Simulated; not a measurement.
# CaB: a trial structure relaxed, part 4 of 4

Where does this trial cell of CaB go when cell and atoms are let free?

DFT PBE, scalar-relativistic, plane waves, PAW. Earlier steps stand in the parts before.

### 5 Changed: mp_grid.shift [0.5, 0.5, 0.5], pseudopotentials.kind nc, pseudopotentials.accuracy standard

File input.yaml:

```yaml
crystal:
  lattice:
    - [4.4540345842, -2.1311427385, -0.0213655092]
    - [4.4540345842, 2.1311427385, -0.0213655092]
    - [-3.8426119696, 0.0, 4.6660460438]
  atoms:
    - { symbol: Ca, position: [0.2521430271, 0.2521430271, 0.7492329178] }
    - { symbol: Ca, position: [0.7478569729, 0.7478569729, 0.2507670822] }
    - { symbol: B, position: [0.0064198022, 0.0064198022, 0.1326530013] }
    - { symbol: B, position: [0.9935801978, 0.9935801978, 0.8673469987] }
basis:
  ecutwfc: 420
kpoints:
  mp_grid: { grid: [10, 10, 8], shift: [0.5, 0.5, 0.5] }
hamiltonian:
  xc: pbe
  pseudopotentials: { kind: nc, accuracy: standard }
scf:
  occupations: { method: gaussian, width: 0.01 }
output:
  forces: true
  eigenvalues: true
  stress: true
```

Run with:

```console
> dft run input.yaml --threads 1 --pin off --max-ram 2560MiB --backend cpu --events-out ev --progress --plain --runs-dir out
```

Standard output, shortened:

```text
Warning: basis.ecutwfc = 420 eV is below the records' recommended 1034.032677 eV, and the density's cutoff is lower with it unless basis.ecutrho_ratio is high enough to keep the records' density cutoff: compare with a run at a higher cutoff
Warning: RAYON_NUM_THREADS=1 ignored (pool sized by the plan → 1); use --threads N
[...]
Pseudopotentials: kind: nc
Pseudopotential: Ca, nc, valence charge 10, recommended cutoff 925.187132 eV (normal), Ca.nc.paw (PseudoDojo's, or run here from an input of PseudoDojo's; its table is named by hamiltonian.pseudopotentials.accuracy)
[...]
  atom   2  Ca     0.00758659    -0.00000000     0.00462876
  atom   3  B     -0.15637479     0.00000000     0.21663743
  atom   4  B      0.15637479    -0.00000000    -0.21663743
[...]
--- Stress (GPa, compression-positive) ---
        0.752746       0.000000      -0.332274
        0.000000       0.325814       0.000000
       -0.332274       0.000000       0.943921
  P = ⅓ Tr σ = 0.6742 GPa (6.742 kbar)
--- Band table (eV; the first three rows and the last of 220) ---
  k-point 0: bands = ["-34.7212", "-34.6912", "-16.3399", "-16.3127", "-16.2418", "-16.2019", "-16.2003", "-16.1124", "-2.3025", "2.7155", "3.7564", "4.7032", "4.7512", "7.3432", "7.6681", "7.8952", "9.7210"]
[...]
```

It took 19 s on 1 thread of Arm Neoverse V1, shared host; peak memory 0.45 GiB.

| run | ending | energy change | pressure (GPa) | gap (eV) | force (eV/Å) | cycles | time |
| --- | --- | --- | --- | --- | --- | --- | --- |
| step 4 | converged | - | 0.0 | 0.08 | 0.00 | - | 2.4 min |
| variant | converged | not comparable | 0.7 | 0.06 | 0.27 | 8 | 19 s |

A change of potentials puts the total energy on another scale; the pressure goes from 0.0 to 0.7 GPa, the gap on the mesh goes from 0.08 to 0.06 eV and the largest force goes from 0.00 to 0.27 eV/Å. The k-point mesh changed too. The cutoff is far under what these potentials recommend, so these values carry a basis error that can be large.

### 6 What came out

The summary covers parts 1 to 4. Changes of volume or cell count from the first structure of part 1.

```
                              quantity                                                                       value
symmetry at the end (tolerance 0.02 Å)                                                   space group C2/m (No. 12)
                     conventional cell  a = 8.908 Å, b = 4.262 Å, c = 6.045 Å, α = 90.00°, β = 129.75°, γ = 90.00°
                                volume                                                               22.06 Å³/atom
              energy over the elements                                                               +0.10 eV/atom
                       gap on the mesh                                                                     0.08 eV
```

**Reading.** The symmetry goes from space group P1 (No. 1) to space group C2/m (No. 12), and the volume per atom grows by 27.5 % from the first guess. The formation energy is positive, so the separate elements lie lower. No finished test with a distortion of lower symmetry is shown, so the end may be a saddle point.
